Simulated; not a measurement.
**ClH9O3Si3Ti: one molecule under many settings**

Aim: run ClH9O3Si3Ti under a spread of inputs, and see what each costs and gives.

Computed with an electronic-structure code, Gaussian basis. Level: the settings change from run to run.

## (1) The relaxed structure

The structure was relaxed beforehand with PBE0-D4 in a triple-zeta def2 set.

SMILES `[SiH3][O][Ti]([Cl])([O][SiH3])[O][SiH3]`, 17 atoms, charge 0, spin multiplicity 1.

Atoms are counted from 1 here; the program's logs count them from 0.

Bond lengths: Si1–O2 1.643 Å, Si1–H9 1.485 Å, Si1–H10 1.485 Å, Si1–H11 1.484 Å, O2–Ti3 1.773 Å, Ti3–Cl4 2.211 Å, Ti3–O5 1.773 Å, Ti3–O7 1.773 Å, O5–Si6 1.643 Å, Si6–H12 1.485 Å, Si6–H13 1.485 Å, Si6–H14 1.484 Å, O7–Si8 1.643 Å, Si8–H15 1.485 Å, Si8–H16 1.485 Å, Si8–H17 1.484 Å. Angles: O2–Si1–H9 109.2°, O2–Si1–H10 109.2°, O2–Si1–H11 109.1°, H9–Si1–H10 109.6°, H9–Si1–H11 109.9°, H10–Si1–H11 109.9°, Si1–O2–Ti3 177.6°, O2–Ti3–Cl4 109.5°, O2–Ti3–O5 109.4°, O2–Ti3–O7 109.4°, Cl4–Ti3–O5 109.5°, Cl4–Ti3–O7 109.5°, O5–Ti3–O7 109.4°, Ti3–O5–Si6 177.1°, O5–Si6–H12 109.2°, O5–Si6–H13 109.2°, O5–Si6–H14 109.1°, H12–Si6–H13 109.6° and more.

Coordinates:

```
Si    1.0820    0.0361    3.0206
O     0.8260   -0.3627    1.4473
Ti    0.5028   -0.7350   -0.2561
Cl    1.7025   -2.4883   -0.8702
O     0.9383    0.6621   -1.2574
Si    1.2854    2.0024   -2.1423
O    -1.2213   -1.0942   -0.4638
Si   -2.8332   -1.3631   -0.6342
H    -0.2055   -0.0343    3.7571
H     1.6226    1.4172    3.0919
H     2.0537   -0.9170    3.6115
H     0.0559    2.4592   -2.8382
H     1.7719    3.0728   -1.2358
H     2.3340    1.6691   -3.1377
H    -3.3942   -0.3746   -1.5898
H    -3.4951   -1.2114    0.6864
H    -3.0446   -2.7386   -1.1491
```

## (2) MP2/def2-TZVPD

This run has relativity set to none.

Contents of in.yaml:

```yaml
crystal:
  periodic: [false, false, false]
  atoms:
    - {symbol: Si, position_ang: [1.081975, 0.036056, 3.020557]}
    - {symbol: O, position_ang: [0.825984, -0.362690, 1.447258]}
    - {symbol: Ti, position_ang: [0.502754, -0.735034, -0.256051]}
    - {symbol: Cl, position_ang: [1.702499, -2.488297, -0.870204]}
    - {symbol: O, position_ang: [0.938292, 0.662103, -1.257443]}
    - {symbol: Si, position_ang: [1.285388, 2.002354, -2.142350]}
    - {symbol: O, position_ang: [-1.221262, -1.094202, -0.463760]}
    - {symbol: Si, position_ang: [-2.833237, -1.363089, -0.634168]}
    - {symbol: H, position_ang: [-0.205481, -0.034286, 3.757073]}
    - {symbol: H, position_ang: [1.622600, 1.417225, 3.091921]}
    - {symbol: H, position_ang: [2.053688, -0.917046, 3.611477]}
    - {symbol: H, position_ang: [0.055911, 2.459223, -2.838216]}
    - {symbol: H, position_ang: [1.771911, 3.072849, -1.235758]}
    - {symbol: H, position_ang: [2.334006, 1.669096, -3.137675]}
    - {symbol: H, position_ang: [-3.394247, -0.374623, -1.589777]}
    - {symbol: H, position_ang: [-3.495133, -1.211384, 0.686367]}
    - {symbol: H, position_ang: [-3.044650, -2.738555, -1.149149]}
basis:
  gaussian: {orbitals: def2-TZVPD}
hamiltonian: {xc: {name: HF}, pseudopotentials: {relativity: none}}
correlation: {method: mp2}
output: {forces: true}
```

On the command line:

```sh
$ dft run in.yaml --threads 4 --pin off --events-out ev --progress --plain --max-ram 66560MiB --backend cuda --devices 0, --max-vram 37GiB
```

The program printed:

```text
Functional definition: HF
  name "HF"
  cite "Fock, Z. Phys. 61, 126 (1930) doi:10.1007/BF01340294"
  parent pbe
  exchange = exact_x
  correlation = 0
2912 factors; integrals over basis functions are off by at most 9.3e-4 eV
mean field evaluation 1: about -65433.6185 eV, gradient 7.9e1 eV
mean field evaluation 2: about -65433.7618 eV, gradient 7.9e1 eV
mean field evaluation 4: about -65444.8931 eV, gradient 9.9e0 eV
mean field evaluation 8: about -65445.1668 eV, gradient 8.4e-1 eV
mean field evaluation 16: about -65445.1692 eV, gradient 2.2e-6 eV
mean field -65445.16921318 eV, -2405.0656082555 hartree, gradient 2.2e-6 eV, S^2 0.000000; 0 other end points of the search recorded, 0 dependent functions left out
28 core orbitals not correlated: weight in the atoms' cores, before any rotation towards them, 1.000 or more for the frozen orbitals, at most 0.000 for the correlated occupied ones
reference -65445.16921318 eV, -2405.0656082555 hartree; 29, 29 occupied and 367, 367 virtual orbitals, 2912 factors
second order -44.61350311 eV of doubles, -0.00000000 eV of singles
the calculation of the forces begins
Total energy: -65489.78271629 eV, -2406.7051242546 hartree
Atom 0 at     1.081975     0.036056     3.020557 Å, force     0.102158     0.143649     0.593722 eV/Å
Atom 1 at     0.825984    -0.362690     1.447258 Å, force    -0.048646    -0.074657    -0.296553 eV/Å
Atom 2 at     0.502754    -0.735034    -0.256051 Å, force     0.104474    -0.152382    -0.053591 eV/Å
Atom 3 at     1.702499    -2.488297    -0.870204 Å, force    -0.022218     0.032535     0.011351 eV/Å
Atom 4 at     0.938292     0.662103    -1.257443 Å, force    -0.065992    -0.252314     0.167312 eV/Å
Atom 5 at     1.285388     2.002354    -2.142350 Å, force     0.136129     0.498590    -0.336784 eV/Å
Atom 6 at    -1.221262    -1.094202    -0.463760 Å, force     0.303652     0.051263     0.032320 eV/Å
Atom 7 at    -2.833237    -1.363089    -0.634168 Å, force    -0.605789    -0.109400    -0.067251 eV/Å
Atom 8 at    -0.205481    -0.034286     3.757073 Å, force     0.118114     0.004741    -0.076810 eV/Å
Atom 9 at     1.622600     1.417225     3.091921 Å, force    -0.052054    -0.130608    -0.015047 eV/Å
Atom 10 at     2.053688    -0.917046     3.611477 Å, force    -0.093111     0.088556    -0.063138 eV/Å
Atom 11 at     0.055911     2.459223    -2.838216 Å, force     0.110176    -0.048983     0.067978 eV/Å
Atom 12 at     1.771911     3.072849    -1.235758 Å, force    -0.045943    -0.104837    -0.077848 eV/Å
Atom 13 at     2.334006     1.669096    -3.137675 Å, force    -0.098970     0.024982     0.096467 eV/Å
Atom 14 at    -3.394247    -0.374623    -1.589777 Å, force     0.060769    -0.090315     0.090139 eV/Å
Atom 15 at    -3.495133    -1.211384     0.686367 Å, force     0.069931    -0.012318    -0.121704 eV/Å
Atom 16 at    -3.044650    -2.738555    -1.149149 Å, force     0.027320     0.131498     0.049437 eV/Å
Dipole moment:    -0.255820     0.373574     0.131051 e Å
```

Wall time 8 s (1 × H100 (card shared with other runs) with 4 threads of AMD EPYC 7R13, shared host); peak host memory 1.8 GiB.

Largest force 0.619 eV/Å, dipole 2.26 D.

## (3) PBE0-DH/STO-3G

Set apart from the defaults: charge +1, multiplicity 2, atoms shaken by 0.08 Å.

Contents of in.yaml:

```yaml
crystal:
  periodic: [false, false, false]
  atoms:
    - {symbol: Si, position_ang: [1.130156, 0.005886, 3.120264]}
    - {symbol: O, position_ang: [0.810593, -0.161314, 1.415800]}
    - {symbol: Ti, position_ang: [0.607802, -0.745150, -0.261055]}
    - {symbol: Cl, position_ang: [1.766611, -2.392630, -0.780672]}
    - {symbol: O, position_ang: [1.029909, 0.578889, -1.147520]}
    - {symbol: Si, position_ang: [1.411313, 1.960842, -2.246537]}
    - {symbol: O, position_ang: [-1.302559, -1.101038, -0.562242]}
    - {symbol: Si, position_ang: [-2.741790, -1.423198, -0.567872]}
    - {symbol: H, position_ang: [-0.177372, -0.022973, 3.679438]}
    - {symbol: H, position_ang: [1.678835, 1.419766, 3.061961]}
    - {symbol: H, position_ang: [2.206819, -0.915600, 3.609600]}
    - {symbol: H, position_ang: [0.054538, 2.570583, -2.918413]}
    - {symbol: H, position_ang: [1.804887, 3.164412, -1.136935]}
    - {symbol: H, position_ang: [2.406263, 1.565135, -3.089767]}
    - {symbol: H, position_ang: [-3.258386, -0.360048, -1.646984]}
    - {symbol: H, position_ang: [-3.496572, -1.163615, 0.692228]}
    - {symbol: H, position_ang: [-2.964174, -2.785785, -1.014692]}
basis:
  gaussian: {orbitals: STO-3G}
total_charge: 1
magnetization: {spin_polarized: true, initial_magnetization: 1}
hamiltonian: {xc: {name: PBE0-DH}}
```

On the command line:

```sh
$ dft run in.yaml --threads 4 --pin off --events-out ev --progress --plain --max-ram 66560MiB --backend cpu
```

The program printed:

```text
Functional definition: PBE0-DH
  name "PBE0-DH"
  cite "Brémond & Adamo, J. Chem. Phys. 135, 024106 (2011) doi:10.1063/1.3604569"
  cite "Perdew, Burke & Ernzerhof, Phys. Rev. Lett. 77, 3865 (1996) doi:10.1103/PhysRevLett.77.3865"
  parameter a = 1/2
  parameter c = 1/8
  exchange = (1 - a)*pbe_x + a*exact_x
  correlation = (1 - c)*pbe_c + c*(mp2_os + mp2_ss)
981 factors; integrals over basis functions are off by at most 1.0e-4 eV
mean field evaluation 1: about -64785.6100 eV, gradient 3.6e1 eV
mean field evaluation 2: about -64785.6202 eV, gradient 3.6e1 eV
mean field evaluation 4: about -64796.5352 eV, gradient 1.1e1 eV
mean field evaluation 8: about -64797.4726 eV, gradient 1.1e0 eV
mean field evaluation 16: about -64797.4997 eV, gradient 6.4e-2 eV
mean field evaluation 32: about -64797.5024 eV, gradient 2.8e-5 eV
mean field evaluation 64: about -64797.5075 eV, gradient 1.6e-1 eV
mean field -64797.50243766 eV, -2381.2642932593 hartree, gradient 3.9e-6 eV, S^2 0.770313; 6 other end points of the search recorded, 0 dependent functions left out
28 core orbitals not correlated: weight in the atoms' cores, before any rotation towards them, 1.000 or more for the frozen orbitals, at most 0.000 for the correlated occupied ones
reference -64797.50245574 eV, -2381.2642939237 hartree; 29, 28 occupied and 21, 22 virtual orbitals, 981 factors
second order -15.59981089 eV of doubles, -0.00000000 eV of singles
Total energy: -64799.45243210 eV, -2381.3359542333 hartree
```

It took 9 s on 4 threads of AMD EPYC 7R13, shared host; peak memory 0.51 GiB.

⟨S²⟩ 0.770.

## (4) wB97M-V/ANO-RCC-VTZP

This run has a grid of angular degree 11, finite nuclei, high accuracy.

Contents of in.yaml:

```yaml
crystal:
  periodic: [false, false, false]
  atoms:
    - {symbol: Si, position_ang: [1.081975, 0.036056, 3.020557]}
    - {symbol: O, position_ang: [0.825984, -0.362690, 1.447258]}
    - {symbol: Ti, position_ang: [0.502754, -0.735034, -0.256051]}
    - {symbol: Cl, position_ang: [1.702499, -2.488297, -0.870204]}
    - {symbol: O, position_ang: [0.938292, 0.662103, -1.257443]}
    - {symbol: Si, position_ang: [1.285388, 2.002354, -2.142350]}
    - {symbol: O, position_ang: [-1.221262, -1.094202, -0.463760]}
    - {symbol: Si, position_ang: [-2.833237, -1.363089, -0.634168]}
    - {symbol: H, position_ang: [-0.205481, -0.034286, 3.757073]}
    - {symbol: H, position_ang: [1.622600, 1.417225, 3.091921]}
    - {symbol: H, position_ang: [2.053688, -0.917046, 3.611477]}
    - {symbol: H, position_ang: [0.055911, 2.459223, -2.838216]}
    - {symbol: H, position_ang: [1.771911, 3.072849, -1.235758]}
    - {symbol: H, position_ang: [2.334006, 1.669096, -3.137675]}
    - {symbol: H, position_ang: [-3.394247, -0.374623, -1.589777]}
    - {symbol: H, position_ang: [-3.495133, -1.211384, 0.686367]}
    - {symbol: H, position_ang: [-3.044650, -2.738555, -1.149149]}
basis:
  gaussian: {orbitals: ANO-RCC-VTZP, final_grid: {core_spheres: 5, valence_spheres: 4, degree: 11}, nuclear_model: gaussian}
hamiltonian: {xc: {name: wB97M-V}}
accuracy: high
```

On the command line:

```sh
$ dft run in.yaml --threads 4 --pin off --events-out ev --progress --plain --max-ram 66560MiB --backend cuda --devices 0, --max-vram 37GiB
```

The program printed:

```text
Functional definition: wB97M-V
  name "wB97M-V"
  cite "Mardirossian & Head-Gordon, J. Chem. Phys. 144, 214110 (2016) doi:10.1063/1.4952647"
  cite "Becke, J. Chem. Phys. 107, 8554 (1997) doi:10.1063/1.475007"
  cite "Vydrov & Van Voorhis, J. Chem. Phys. 133, 244103 (2010) doi:10.1063/1.3521275"
  # Of w^i u^j: cxij and so on, Table III.
  parameter omega = 0.3/bohr
  parameter cx = 0.15
  parameter cx01 = 1.007
  parameter cx10 = 0.259
  parameter css00 = 0.443
  parameter css04 = -1.437
  parameter css10 = -4.535
  parameter css20 = -3.390
  parameter css43 = 4.278
  parameter cos00 = 1.000
  parameter cos10 = 1.358
  parameter cos20 = 2.924
  parameter cos21 = -8.812
  parameter cos60 = -1.390
  parameter cos61 = 9.142
  parameter b = 6.0
  parameter c = 0.01
  gx(w, u) = 1 - cx + cx01*u + cx10*w
  gss(w, u) = css00 + css04*u^4 + css10*w + css20*w^2 + css43*w^4*u^3
  gos(w, u) = cos00 + cos10*w + (cos20 + cos21*u)*w^2 + (cos60 + cos61*u)*w^6
  exchange = spin_sum(e_x_unif_sr(omega)*gx(b97_w, b97_u_x)) + cx*exact_x_sr(omega) + exact_x_lr(omega)
  correlation = spin_sum(e_c_pw_mod_same_spin*gss(b97_w, b97_u_same))
      + integral(e_c_pw_mod_opposite_spin*gos(b97_w_opposite, b97_u_opposite)) + vv10(b, c)
7921 factors; integrals over basis functions are off by at most 3.9e-9 eV
1233 factors; integrals over basis functions are off by at most 1.8e-9 eV
mean field evaluation 1: about -65761.5191 eV, gradient 9.6e1 eV
mean field evaluation 2: about -65687.4348 eV, gradient 2.7e2 eV
mean field evaluation 4: about -65776.6401 eV, gradient 1.3e1 eV
mean field evaluation 8: about -65777.0925 eV, gradient 1.1e0 eV
mean field evaluation 16: about -65777.0949 eV, gradient 4.8e-4 eV
mean field -65777.09489329 eV, -2417.2636520122 hartree, gradient 4.0e-8 eV, S^2 0.000000; 0 other end points of the search recorded, 0 dependent functions left out
reference -65777.09491280 eV, -2417.2636527292 hartree; 57, 57 occupied and 354, 354 virtual orbitals, 7921 factors
Total energy: -65777.09491280 eV, -2417.2636527292 hartree
Relativity: scalar
```

Run time: 98 s. Hardware: 1 × H100 (card shared with other runs) with 4 threads of AMD EPYC 7R13, shared host; peak host memory 2.7 GiB.

## (5) PBE/cc-pVDZ

Options: atoms shaken by 0.03 Å, a point charge of -1.00 e beside it, high accuracy, the search for lower states set to light.

Contents of in.yaml:

```yaml
crystal:
  periodic: [false, false, false]
  atoms:
    - {symbol: Si, position_ang: [1.029434, 0.008157, 3.023005]}
    - {symbol: O, position_ang: [0.832040, -0.346932, 1.442765]}
    - {symbol: Ti, position_ang: [0.497603, -0.723423, -0.254740]}
    - {symbol: Cl, position_ang: [1.725970, -2.495175, -0.871263]}
    - {symbol: O, position_ang: [0.905991, 0.712130, -1.241358]}
    - {symbol: Si, position_ang: [1.312564, 1.911037, -2.194211]}
    - {symbol: O, position_ang: [-1.242152, -1.053210, -0.431021]}
    - {symbol: Si, position_ang: [-2.811399, -1.382409, -0.615724]}
    - {symbol: H, position_ang: [-0.192966, -0.061206, 3.783280]}
    - {symbol: H, position_ang: [1.633162, 1.409311, 3.108742]}
    - {symbol: H, position_ang: [2.081952, -0.969494, 3.588126]}
    - {symbol: H, position_ang: [0.077543, 2.514092, -2.807342]}
    - {symbol: H, position_ang: [1.743937, 3.015817, -1.264303]}
    - {symbol: H, position_ang: [2.325720, 1.679750, -3.159058]}
    - {symbol: H, position_ang: [-3.430279, -0.344792, -1.644325]}
    - {symbol: H, position_ang: [-3.429650, -1.201310, 0.671270]}
    - {symbol: H, position_ang: [-3.065899, -2.729773, -1.099955]}
basis:
  gaussian: {orbitals: cc-pVDZ, point_charges: [{charge: -1.00, position_ang: [6.361, -0.026, 0.377]}]}
hamiltonian: {xc: {name: PBE}}
accuracy: high
scf: {lower_state_search: light}
```

On the command line:

```sh
$ dft run in.yaml --threads 4 --pin off --events-out ev --progress --plain --max-ram 66560MiB --backend cpu
```

The program printed:

```text
Functional definition: PBE
  name "PBE"
  cite "Perdew, Burke & Ernzerhof, Phys. Rev. Lett. 77, 3865 (1996) doi:10.1103/PhysRevLett.77.3865"
  parent pbe
  parameter kappa = 0.804
  parameter beta = 0.06672455060314922
  exchange = pbe_x(kappa = kappa, mu = beta*pi^2/3)
  correlation = pbe_c(beta = beta)
4892 factors; integrals over basis functions are off by at most 7.7e-9 eV
mean field evaluation 1: about -65519.8758 eV, gradient 9.8e1 eV
mean field evaluation 2: about -65249.8368 eV, gradient 3.9e2 eV
mean field evaluation 4: about -65506.6918 eV, gradient 1.4e2 eV
mean field evaluation 8: about -65537.5665 eV, gradient 4.9e-2 eV
mean field -65537.56655432 eV, -2408.4611479133 hartree, gradient 5.0e-8 eV, S^2 0.000000; 0 other end points of the search recorded, 0 dependent functions left out
reference -65537.56656192 eV, -2408.4611481926 hartree; 57, 57 occupied and 145, 145 virtual orbitals, 4892 factors
Total energy: -65537.56656192 eV, -2408.4611481926 hartree
```

Wall time 16 s (4 threads of AMD EPYC 7R13, shared host); peak memory 1.4 GiB.

## (6) wB97M-V/def2-SVPD

This run has the search for lower states set to full.

Contents of in.yaml:

```yaml
crystal:
  periodic: [false, false, false]
  atoms:
    - {symbol: Si, position_ang: [1.081975, 0.036056, 3.020557]}
    - {symbol: O, position_ang: [0.825984, -0.362690, 1.447258]}
    - {symbol: Ti, position_ang: [0.502754, -0.735034, -0.256051]}
    - {symbol: Cl, position_ang: [1.702499, -2.488297, -0.870204]}
    - {symbol: O, position_ang: [0.938292, 0.662103, -1.257443]}
    - {symbol: Si, position_ang: [1.285388, 2.002354, -2.142350]}
    - {symbol: O, position_ang: [-1.221262, -1.094202, -0.463760]}
    - {symbol: Si, position_ang: [-2.833237, -1.363089, -0.634168]}
    - {symbol: H, position_ang: [-0.205481, -0.034286, 3.757073]}
    - {symbol: H, position_ang: [1.622600, 1.417225, 3.091921]}
    - {symbol: H, position_ang: [2.053688, -0.917046, 3.611477]}
    - {symbol: H, position_ang: [0.055911, 2.459223, -2.838216]}
    - {symbol: H, position_ang: [1.771911, 3.072849, -1.235758]}
    - {symbol: H, position_ang: [2.334006, 1.669096, -3.137675]}
    - {symbol: H, position_ang: [-3.394247, -0.374623, -1.589777]}
    - {symbol: H, position_ang: [-3.495133, -1.211384, 0.686367]}
    - {symbol: H, position_ang: [-3.044650, -2.738555, -1.149149]}
basis:
  gaussian: {orbitals: def2-SVPD}
hamiltonian: {xc: {name: wB97M-V}}
scf: {lower_state_search: full}
```

On the command line:

```sh
$ dft run in.yaml --threads 4 --pin off --events-out ev --progress --plain --max-ram 66560MiB --backend cuda --devices 0, --max-vram 37GiB
```

The program printed:

```text
Functional definition: wB97M-V
  name "wB97M-V"
  cite "Mardirossian & Head-Gordon, J. Chem. Phys. 144, 214110 (2016) doi:10.1063/1.4952647"
  cite "Becke, J. Chem. Phys. 107, 8554 (1997) doi:10.1063/1.475007"
  cite "Vydrov & Van Voorhis, J. Chem. Phys. 133, 244103 (2010) doi:10.1063/1.3521275"
  # Of w^i u^j: cxij and so on, Table III.
  parameter omega = 0.3/bohr
  parameter cx = 0.15
  parameter cx01 = 1.007
  parameter cx10 = 0.259
  parameter css00 = 0.443
  parameter css04 = -1.437
  parameter css10 = -4.535
  parameter css20 = -3.390
  parameter css43 = 4.278
  parameter cos00 = 1.000
  parameter cos10 = 1.358
  parameter cos20 = 2.924
  parameter cos21 = -8.812
  parameter cos60 = -1.390
  parameter cos61 = 9.142
  parameter b = 6.0
  parameter c = 0.01
  gx(w, u) = 1 - cx + cx01*u + cx10*w
  gss(w, u) = css00 + css04*u^4 + css10*w + css20*w^2 + css43*w^4*u^3
  gos(w, u) = cos00 + cos10*w + (cos20 + cos21*u)*w^2 + (cos60 + cos61*u)*w^6
  exchange = spin_sum(e_x_unif_sr(omega)*gx(b97_w, b97_u_x)) + cx*exact_x_sr(omega) + exact_x_lr(omega)
  correlation = spin_sum(e_c_pw_mod_same_spin*gss(b97_w, b97_u_same))
      + integral(e_c_pw_mod_opposite_spin*gos(b97_w_opposite, b97_u_opposite)) + vv10(b, c)
2564 factors; their error is unknown
973 factors; integrals over basis functions are off by at most 1.9e-5 eV
mean field evaluation 1: about -65527.0260 eV, gradient 9.3e1 eV
mean field evaluation 2: about -65436.3975 eV, gradient 2.8e2 eV
mean field evaluation 4: about -65542.8401 eV, gradient 1.3e1 eV
mean field evaluation 8: about -65543.2280 eV, gradient 4.0e-1 eV
mean field evaluation 16: about -65543.4152 eV, gradient 1.2e-3 eV
mean field evaluation 32: about -65543.2097 eV, gradient 4.5e-1 eV
mean field evaluation 64: about -65543.4152 eV, gradient 5.8e-5 eV
mean field -65543.41521638 eV, -2408.6760822796 hartree, gradient 3.6e-5 eV, S^2 0.000000; 3 other end points of the search recorded, 0 dependent functions left out
reference -65543.41531821 eV, -2408.6760860215 hartree; 57, 57 occupied and 217, 217 virtual orbitals, 2564 factors
Total energy: -65543.41531821 eV, -2408.6760860215 hartree
```

Run time: 8.5 s. Hardware: 1 × H100 (card shared with other runs) with 4 threads of AMD EPYC 7R13, shared host; peak host memory 1.1 GiB.

## (7) PBE0-DH/cc-pVDZ

Options: the search for lower states set to off.

Edit in.yaml of step 6 so:

```diff
@@ -21,4 +21,4 @@
 basis:
-  gaussian: {orbitals: def2-SVPD}
-hamiltonian: {xc: {name: wB97M-V}}
-scf: {lower_state_search: full}
+  gaussian: {orbitals: cc-pVDZ}
+hamiltonian: {xc: {name: PBE0-DH}}
+scf: {lower_state_search: off}
```

On the command line:

```sh
$ dft run in.yaml --threads 4 --pin off --events-out ev --progress --plain --max-ram 66560MiB --backend cpu
```

The program printed:

```text
Functional definition: PBE0-DH
  name "PBE0-DH"
  cite "Brémond & Adamo, J. Chem. Phys. 135, 024106 (2011) doi:10.1063/1.3604569"
  cite "Perdew, Burke & Ernzerhof, Phys. Rev. Lett. 77, 3865 (1996) doi:10.1103/PhysRevLett.77.3865"
  parameter a = 1/2
  parameter c = 1/8
  exchange = (1 - a)*pbe_x + a*exact_x
  correlation = (1 - c)*pbe_c + c*(mp2_os + mp2_ss)
these checks for a lower state are left out or cut short: stability, starts, cluster_reference, orbital_swaps, neighbouring_geometries, increment
1965 factors; integrals over basis functions are off by at most 1.1e-3 eV
mean field evaluation 1: about -65520.1709 eV, gradient 7.9e1 eV
mean field evaluation 2: about -65520.4620 eV, gradient 7.9e1 eV
mean field evaluation 4: about -65529.6471 eV, gradient 3.1e1 eV
mean field evaluation 8: about -65531.6616 eV, gradient 2.0e0 eV
mean field evaluation 16: about -65531.6729 eV, gradient 1.2e-3 eV
mean field -65531.67290431 eV, -2408.2445602701 hartree, gradient 4.5e-6 eV, S^2 0.000000; 0 other end points of the search recorded, 0 dependent functions left out
28 core orbitals not correlated: weight in the atoms' cores, before any rotation towards them, 1.000 or more for the frozen orbitals, at most 0.000 for the correlated occupied ones
reference -65531.67294546 eV, -2408.2445617824 hartree; 29, 29 occupied and 145, 145 virtual orbitals, 1965 factors
second order -47.13188581 eV of doubles, -0.00000000 eV of singles
Total energy: -65537.56443119 eV, -2408.4610698894 hartree
Checks for a lower state left out: stability, starts, cluster_reference, orbital_swaps, neighbouring_geometries, increment
```

It took 6 s on 4 threads of AMD EPYC 7R13, shared host; peak memory 0.68 GiB.

(Continued in part 2 of 2.)
